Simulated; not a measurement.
# An interface of AlN on GaN

The task, for GaN: build the interface, and read its line-up and energy.

The COD entry's cell or inner coordinates are ideal or old and differ from later refinements, so a difference from it is no clean test against experiment.

Computed with an electronic-structure code (DFT PBE, scalar-relativistic, plane waves, PAW, unless a step's input says otherwise).

3 further runs of the same task are left out: 3 set aside as unsound or not needed.

**1. The structure to begin with**

Symmetry: P6_3mc, No. 186, hexagonal system. Conventional cell: a = 3.218 Å, b = 3.218 Å, c = 5.243 Å, α = 90.00°, β = 90.00°, γ = 120.00°. Ga (site symmetry 3m) is surrounded by 4 N at 1.97 to 1.98 Å. N (site symmetry 3m) is surrounded by 4 Ga at 1.97 to 1.98 Å.

As a file:

```cif
data_structure
_symmetry_space_group_name_H-M 'P6_3mc'
_symmetry_Int_Tables_number 186
_cell_length_a 3.2184
_cell_length_b 3.2184
_cell_length_c 5.2430
_cell_angle_alpha 90.000
_cell_angle_beta 90.000
_cell_angle_gamma 120.000
_cell_volume 47.03
loop_
_atom_site_label
_atom_site_type_symbol
_atom_site_symmetry_multiplicity
_atom_site_Wyckoff_symbol
_atom_site_fract_x
_atom_site_fract_y
_atom_site_fract_z
_atom_site_occupancy
Ga1 Ga 2 b 0.33333 0.66667 0.99913 1
N1 N 2 b 0.33333 0.66667 0.37587 1
```

This cell was relaxed beforehand with the same method: volume 11.76 Å³/atom, gap on the mesh 1.71 eV.

**2. Building the stack**

12 atoms of AlN (100) lie on 12 atoms of GaN (100), with vacuum above and below. The planes that meet are GaN and AlN. The film is shifted by (0.5, 0.5) of the plane's vectors.

The stack as built. Layers, bottom to top:

```
plane  atoms per cell  height over the lowest (Å)
    1             GaN                        0.00
    2             GaN                        0.93
    3             GaN                        2.79
    4             GaN                        3.72
    5             GaN                        5.57
    6             GaN                        6.50
    7             AlN                        8.31
    8             AlN                        9.17
    9             AlN                       10.97
   10             AlN                       11.83
   11             AlN                       13.63
   12             AlN                       14.49
```

**3. Relaxing the stack**

The input, input.yaml:

```yaml
crystal:
  lattice:
    - [3.2184289305, 0.0, 0.0]
    - [0.0, 5.2430304776, 0.0]
    - [0.0, 0.0, 29.4982727237]
  atoms:
    - { symbol: Ga, position: [0.0, 0.9991316874, 0.254252175] }
    - { symbol: "N", position: [0.0, 0.3758683126, 0.254252175] }
    - { symbol: Ga, position: [0.5, 0.4991316874, 0.2857482702] }
    - { symbol: "N", position: [0.5, 0.8758683126, 0.2857482702] }
    - { symbol: Ga, position: [0.5, 0.9991316874, 0.3487404605] }
    - { symbol: "N", position: [0.5, 0.3758683126, 0.3487404605] }
    - { symbol: Ga, position: [0.0, 0.4991316874, 0.3802365557] }
    - { symbol: "N", position: [0.0, 0.8758683126, 0.3802365557] }
    - { symbol: Ga, position: [0.0, 0.9991316874, 0.443228746] }
    - { symbol: "N", position: [0.0, 0.3758683126, 0.443228746] }
    - { symbol: Ga, position: [0.5, 0.4991316874, 0.4747248411] }
    - { symbol: "N", position: [0.5, 0.8758683126, 0.4747248411] }
    - { symbol: Al, position: [0.0, 0.3758683126, 0.5357453632] }
    - { symbol: "N", position: [0.9999995129, 0.7519603245, 0.5363393642] }
    - { symbol: "N", position: [0.4999996259, 0.2519603245, 0.5648199578] }
    - { symbol: Al, position: [0.4999991388, 0.8758683126, 0.5654139589] }
    - { symbol: Al, position: [0.4999969808, 0.3758683126, 0.6259122962] }
    - { symbol: "N", position: [0.4999964937, 0.7519603245, 0.6265062973] }
    - { symbol: "N", position: [0.9999966067, 0.2519603245, 0.6549868909] }
    - { symbol: Al, position: [0.9999961196, 0.8758683126, 0.6555808919] }
    - { symbol: Al, position: [0.9999939616, 0.3758683126, 0.7160792292] }
    - { symbol: "N", position: [0.9999934744, 0.7519603245, 0.7166732303] }
    - { symbol: "N", position: [0.4999935875, 0.2519603245, 0.7451538239] }
    - { symbol: Al, position: [0.4999931004, 0.8758683126, 0.745747825] }
basis:
  ecutwfc: 420
kpoints:
  mp_grid: { grid: [8, 5, 1] }
hamiltonian:
  xc: pbe
scf:
  occupations: { method: gaussian, width: 0.05 }
output:
  forces: true
  eigenvalues: true
  populations: true
  write_density: true
  write_potential: true
  elf: true
  volumetric_format: npy
relax:
  adjacent_minimum: "off"
  f_tol: 0.03
  max_steps: 70
efield:
  axis: 3
  dipole_correction: true
  ramp_width: 0.04
```

The run is started by

```sh
$ dft run input.yaml --threads 4 --pin off --max-ram 10240MiB --backend cpu --events-out ev --progress --plain --runs-dir out
```

Log:

```text
Warning: the atoms were moved onto the symmetric positions of the space group found under crystal.symmetry.tolerance 1.0e-5 (fractional; no operation is sought that the atoms, as they stand in a round, miss by more than twice it, and no atom is moved by as much as it), and the run uses the moved positions. Before a round's move an operation carried an atom to 3.33e-5 Å from where it should land, the largest such distance. Atom 23 (counting from 0) moved farthest, by 2.22e-5 Å; the longest move in fractions of the cell, of whichever atom, is 0.68 of the tolerance, in 1 round. To run the atoms as typed, lower crystal.symmetry.tolerance until the operations that they miss are no longer found, or set crystal.symmetry.detect: false (a key that needs symmetry detection or time reversal refuses this as the deck is read). The positions used, in the order of the run's atom list: position: [0.0, 0.9991316874, 0.254252175]; position: [0.0, 0.3758683126, 0.254252175]; position: [0.5, 0.4991316874, 0.2857482702]; position: [0.5, 0.8758683126, 0.2857482702]; position: [0.5, 0.9991316874, 0.3487404605]; position: [0.5, 0.3758683126, 0.3487404605]; position: [0.0, 0.4991316874, 0.3802365557]; position: [0.0, 0.8758683126, 0.3802365557]; position: [0.0, 0.9991316874, 0.443228746]; position: [0.0, 0.3758683126, 0.443228746]; position: [0.5, 0.4991316874, 0.4747248411]; position: [0.5, 0.8758683126, 0.4747248411]; position: [0.0, 0.3758683126, 0.5357453632]; position: [1.0, 0.7519603245, 0.5363393642]; position: [0.5, 0.2519603245, 0.5648199578]; position: [0.5, 0.8758683126, 0.5654139589]; position: [0.5, 0.3758683126, 0.6259122962]; position: [0.5, 0.7519603245, 0.6265062973]; position: [1.0, 0.2519603245, 0.6549868909]; position: [1.0, 0.8758683126, 0.6555808919]; position: [1.0, 0.3758683126, 0.7160792292]; position: [1.0, 0.7519603245, 0.7166732303]; position: [0.5, 0.2519603245, 0.7451538239]; position: [0.5, 0.8758683126, 0.745747825];
Warning: RAYON_NUM_THREADS=4 ignored (pool sized by the plan → 4); use --threads N
Engine: dft, x86_64-unknown-linux-gnu
Pseudopotentials: kind: paw
Pseudopotential: Ga, paw, valence charge 13, recommended cutoff 420 eV (normal), Ga.paw
Pseudopotential: N, paw, valence charge 5, recommended cutoff 420 eV (normal), N.paw
Pseudopotential: Al, paw, valence charge 3, recommended cutoff 420 eV (normal), Al.paw
Functional definition: PBE
  parameter kappa = 0.804
  parameter beta = 0.06672455060314922
  exchange = pbe_x(kappa = kappa, mu = beta*pi^2/3)
  correlation = pbe_c(beta = beta)
Crystal: 24 atoms, lattice volume = 497.763 Å³
Basis set: ecut = 420 eV, 9797 PW (Γ), exchange–correlation on 48×72×400 points (8 copies of the dense FFT grid, shifted against one another)
Bands: 102, of which v1, the nominal top of the filled ones, is band 78 counted from 1 (77 counted from 0)
Symmetry: 2 space group operations
Space group: Pm (ITA 6), of the structure as read, at distance tolerance 7.9e-5 Å
k-points: 15 of 40 (time reversal used)
Non-local potential: Ga, projectors of the file, l = 0: 2, l = 1: 2, l = 2: 3, l = 3: 1
Non-local potential: N, projectors of the file, l = 0: 2, l = 1: 2, l = 2: 1
Non-local potential: Al, projectors of the file, l = 0: 2, l = 1: 2, l = 2: 1
PAW form: soft (Blöchl's): semilocal exchange-correlation on the pseudo side does not see the compensation charge
PAW one-centre angular grid: Ga, 590 points (default); XC on 64 Gauss nodes
PAW one-centre angular grid: N, 110 points (default); XC on 64 Gauss nodes
PAW one-centre angular grid: Al, 110 points (default); XC on 64 Gauss nodes
Initial density: superposition of atomic densities (neutral atoms: chi_scale 0, normalization atom), corrected by the library's trained network
Initial wavefunctions: pseudopotential atomic-orbital guess
Functional: x = pbe(κ = 0.804, μ = 0.2195149727645171), c = pbe(β = 0.06672455060314922)
[... 38 lines left out ...]
  E_xc         = -1371.631220
  E_vxc        = -1436.112871  (∫ρ·V_xc dr)
  E_paw        = -16286.881121  (= ΣΔE_a)
  E_vpaw       = -2756.530556  (= ΣTr[D̂ρ^β])
  E_aug_tail   = 0.000766  (compensation charges beyond the density's cutoff)
  E_efield     = 0.000005  (sawtooth field / dipole correction)
  E_vefield    = 0.447036  (∫n·V_field dr)
  E_ewald      = 66933.779343
  E_smearing   = -0.000000  (= −TS)
  E_closure    = -0.000000  (closes the sum)
  Σ components = -30546.389661   (vs F -30546.389661, Δ=0.00e0)
--- Forces (eV/Å), atoms counted from 1 ---
  atom   1  Ga     0.00000000     0.00022302    -0.00072403
  atom   2  N      0.00000000     0.00020720     0.00108060
  atom   3  Ga     0.00000000     0.00033528    -0.00236887
  atom   4  N      0.00000000     0.00006815     0.00119679
  atom   5  Ga     0.00000000     0.00192590    -0.00064700
  atom   6  N      0.00000000     0.00109570     0.00140894
  atom   7  Ga     0.00000000     0.00057197    -0.00397683
  atom   8  N      0.00000000    -0.00044145    -0.00234009
  atom   9  Ga     0.00000000     0.00620323     0.00971708
  atom  10  N      0.00000000    -0.00046276     0.00565216
  atom  11  Ga     0.00000000    -0.00327076    -0.00535837
  atom  12  N      0.00000000    -0.01353550     0.00283010
  atom  13  Al     0.00000000     0.01525213     0.00876891
  atom  14  N      0.00000000     0.00804177     0.00008982
  atom  15  N      0.00000000    -0.00196355    -0.01799845
  atom  16  Al     0.00000000    -0.01317034     0.00276681
  atom  17  Al     0.00000000    -0.00052198     0.00174004
  atom  18  N      0.00000000     0.00039880    -0.00238631
  atom  19  N      0.00000000     0.00183690    -0.00238281
  atom  20  Al     0.00000000    -0.00496253     0.00005373
  atom  21  Al     0.00000000    -0.00093413     0.00295594
  atom  22  N      0.00000000    -0.00358581    -0.00293436
  atom  23  N      0.00000000     0.00104595    -0.00036659
  atom  24  Al     0.00000000     0.00563741     0.00320787
  max |Σ_I F_I| component: 1.49e-5 eV/Å
--- Band table (eV; the first three rows and the last of 15) ---
[... 4 lines left out ...]
--- Relaxed structure (14 steps of the walk, 13 accepted, 0 SCFs on fresh bases) ---
  F+E_penalty+E_count = -30546.38966133 eV   max|allowed force component| = 1.800e-2 eV/Å
  atoms:
    - { symbol: Ga, position: [0.0, 1.2224482095776712, 0.25907335004021564] }
    - { symbol: N, position: [0.0, 0.5674362597733877, 0.24995260058601348] }
    - { symbol: Ga, position: [0.5, 0.6868536485981003, 0.277250602459179] }
    - { symbol: N, position: [0.5, 1.0625280887273076, 0.2803957401229565] }
    - { symbol: Ga, position: [0.5, 1.1941578424925081, 0.3458657917452439] }
    - { symbol: N, position: [0.5, 0.5683936250539189, 0.3437064772321577] }
    - { symbol: Ga, position: [0.0, 0.6885239743824234, 0.3743926709311302] }
    - { symbol: N, position: [0.0, 1.0663688314572886, 0.37578584822840844] }
    - { symbol: Ga, position: [0.0, 1.1894929147856657, 0.439810706361438] }
    - { symbol: N, position: [0.0, 0.5665251448875948, 0.43820489790532263] }
    - { symbol: Ga, position: [0.5, 0.6989401142885517, 0.46883513983694164] }
    - { symbol: N, position: [0.5, 1.06921980132113, 0.4728593306420517] }
    - { symbol: Al, position: [0.0, 0.18996591967893803, 0.5419532701893823] }
    - { symbol: N, position: [1.0, 0.553855984595793, 0.5406267276413583] }
    - { symbol: N, position: [0.5, 0.05620185488131629, 0.5700508357140207] }
    - { symbol: Al, position: [0.5, 0.6809691957946581, 0.5692841967595546] }
    - { symbol: Al, position: [0.5, 0.1792793757340541, 0.6317524036375841] }
    - { symbol: N, position: [0.5, 0.557324419918448, 0.6315100811175579] }
    - { symbol: N, position: [1.0, 0.05749261270641355, 0.6593291779615833] }
    - { symbol: Al, position: [1.0, 0.6847919701154261, 0.6588349441855847] }
    - { symbol: Al, position: [1.0, 0.1720609094921075, 0.7236346048436022] }
    - { symbol: N, position: [1.0, 0.5504558696598005, 0.7224936915051753] }
    - { symbol: N, position: [0.5, 0.04679464423580531, 0.7464993210810493] }
    - { symbol: Al, position: [0.5, 0.7068906104416931, 0.7407188150724882] }
--- Löwdin populations: 24 sites ---
  site symbol       q [e]
     0     Ga     12.1663
     1      N      5.7544
     2     Ga     12.2133
     3      N      5.7274
     4     Ga     12.2471
     5      N      5.7423
     6     Ga     12.2438
     7      N      5.7235
     8     Ga     12.2779
     9      N      5.7119
    10     Ga     12.2248
    11      N      5.7449
    12     Al      1.9064
    13      N      5.9373
    14      N      5.9916
    15     Al      1.9789
    16     Al      1.9402
    17      N      5.9926
    18      N      6.0104
    19     Al      1.9572
    20     Al      1.9131
    21      N      6.0047
    22      N      6.0356
    23     Al      1.8653
  spilling = 0.004418 (of n_electrons = 156.000000)
```

Run time: 7.4 min. Hardware: 4 threads of Intel Xeon at 2.70GHz, shared host; peak memory 1.6 GiB.

Relaxation path:

| step | E - E(step 1) (eV/cell) | largest force component (eV/Å) |
| --- | --- | --- |
| 1 | 0.0000 | 2.8772 |
| 2 | -2.2732 | 2.2106 |
| 3 | -3.5189 | 0.8199 |
| 4 | -3.9146 | 0.3655 |
| 5 | -4.1529 | 0.3406 |
| 6 | -4.3603 | 0.2753 |
| 7 | -4.5547 | 0.2864 |
| 8 | -4.7060 | 0.0810 |
| 9 | -4.7606 | 0.2121 |
| 10 | -4.7452 | 0.3977 |
| 11 | -4.7754 | 0.0713 |
| 12 | -4.7758 | 0.0983 |
| 13 | -4.7769 | 0.0179 |
| 14 | -4.7769 | 0.0180 |

Step 1 is the start. Step 10 was tried and not accepted.

A dipole layer in the vacuum cancels the field that periodic copies would set up if the slab's two faces differ.

From the log: gap on the mesh 1.35 eV; ionisation potential 5.42 eV (top face), 5.48 eV (bottom face); electron affinity 4.07 eV (top face), 4.13 eV (bottom face); dipole along +c 0.005 e·Å per cell.

Plane-averaged electrostatic potential energy of an electron across the slab, counted from the valence-band top:

z (Å), V (eV) and a bar:
```
     1.47       5.48 ##############################
     2.06       5.48 ##############################
     2.65       5.48 ##############################
     2.95       5.48 ##############################
     3.54       5.48 ##############################
     4.13       5.47 ##############################
     4.72       5.46 ##############################
     5.31       5.42 ##############################
     5.90       5.19 #############################
     6.19       4.80 #############################
     6.78       1.41 ######################
     7.37      -7.14 #####
     7.96      -9.44 
     8.55      -5.49 ########
     8.85      -1.16 #################
     9.44       0.33 ####################
    10.03      -6.37 ######
    10.62      -8.11 ###
    11.21      -6.39 ######
    11.80       0.19 ###################
    12.09       0.86 #####################
    12.68      -5.24 ########
    13.27      -7.70 ####
    13.86      -7.12 #####
    14.45      -1.21 #################
    14.75       1.72 ######################
    15.34      -0.23 ###################
    15.93      -6.04 #######
    16.52      -7.23 ####
    17.11      -3.89 ###########
    17.40      -0.79 #################
    17.99      -0.40 ##################
    18.58      -6.02 #######
    19.17      -7.42 ####
    19.76      -3.63 ############
    20.35       0.99 #####################
    20.65      -0.32 ##################
    21.24      -7.17 #####
    21.83      -8.09 ###
    22.42      -2.02 ###############
    23.01       3.96 ###########################
    23.30       4.77 #############################
    23.89       5.29 ##############################
    24.48       5.39 ##############################
    25.07       5.41 ##############################
    25.66       5.42 ##############################
    26.25       5.42 ##############################
    26.55       5.42 ##############################
    27.14       5.42 ##############################
    27.73       5.42 ##############################
```

By site:

```
atom  Löwdin electrons
 Ga1             12.17
  N2              5.75
 Ga3             12.21
  N4              5.73
 Ga5             12.25
  N6              5.74
 Ga7             12.24
  N8              5.72
 Ga9             12.28
 N10              5.71
Ga11             12.22
 N12              5.74
Al13              1.91
 N14              5.94
 N15              5.99
Al16              1.98
Al17              1.94
 N18              5.99
 N19              6.01
Al20              1.96
Al21              1.91
 N22              6.00
 N23              6.04
Al24              1.87
```

The Löwdin counts miss 0.69 of the 156 electrons, which the atomic orbitals do not span, so they are no charges.

Density in a lattice plane of the grid's cell (edges 5.24 and 29.50 Å, at 0.000 of the third edge), which holds Ga and N and Al.

Ten even steps from '0' (0.00 e/Å³) to '9' (17.12 e/Å³):
```
000000
000000
000000
000000
000000
000000
100000
000000
000100
000000
090100
000000
000000
000000
060110
000000
000000
000000
000000
000000
```
Columns run along the first of these edges and rows up along the second, over one cell in 6 and 20 even steps from the bottom left corner. Atoms in the plane (fractional): Ga at (0.22, 0.26), N at (0.57, 0.25), Ga at (0.69, 0.37), N at (0.07, 0.38), Ga at (0.19, 0.44), N at (0.57, 0.44), Al at (0.19, 0.54), N at (0.55, 0.54), N at (0.06, 0.66), Al at (0.68, 0.66), Al at (0.17, 0.72), N at (0.55, 0.72).

ELF in the same plane.

Ten even steps from '0' (0.00) to '9' (0.81):
```
000000
000000
000000
000000
104980
655991
791108
000000
208791
021320
202891
981422
880122
011210
202591
023660
000000
000000
000000
000000
```
Columns run along the first of these edges and rows up along the second, over one cell in 6 and 20 even steps from the bottom left corner. Atoms in the plane (fractional): Ga at (0.22, 0.26), N at (0.57, 0.25), Ga at (0.69, 0.37), N at (0.07, 0.38), Ga at (0.19, 0.44), N at (0.57, 0.44), Al at (0.19, 0.54), N at (0.55, 0.54), N at (0.06, 0.66), Al at (0.68, 0.66), Al at (0.17, 0.72), N at (0.55, 0.72).

Both are smooth fields of the valence electrons: close to the nuclei they are not physical.

Outside the cores ELF peaks at 0.90 on the N–Al line, 0.8 Å from N; 0.89 beside N, off the lines to its neighbours, 0.7 Å from N; 0.87 in the shell around N, 0.6 Å from N.

(Continued in part 2 of 2.)
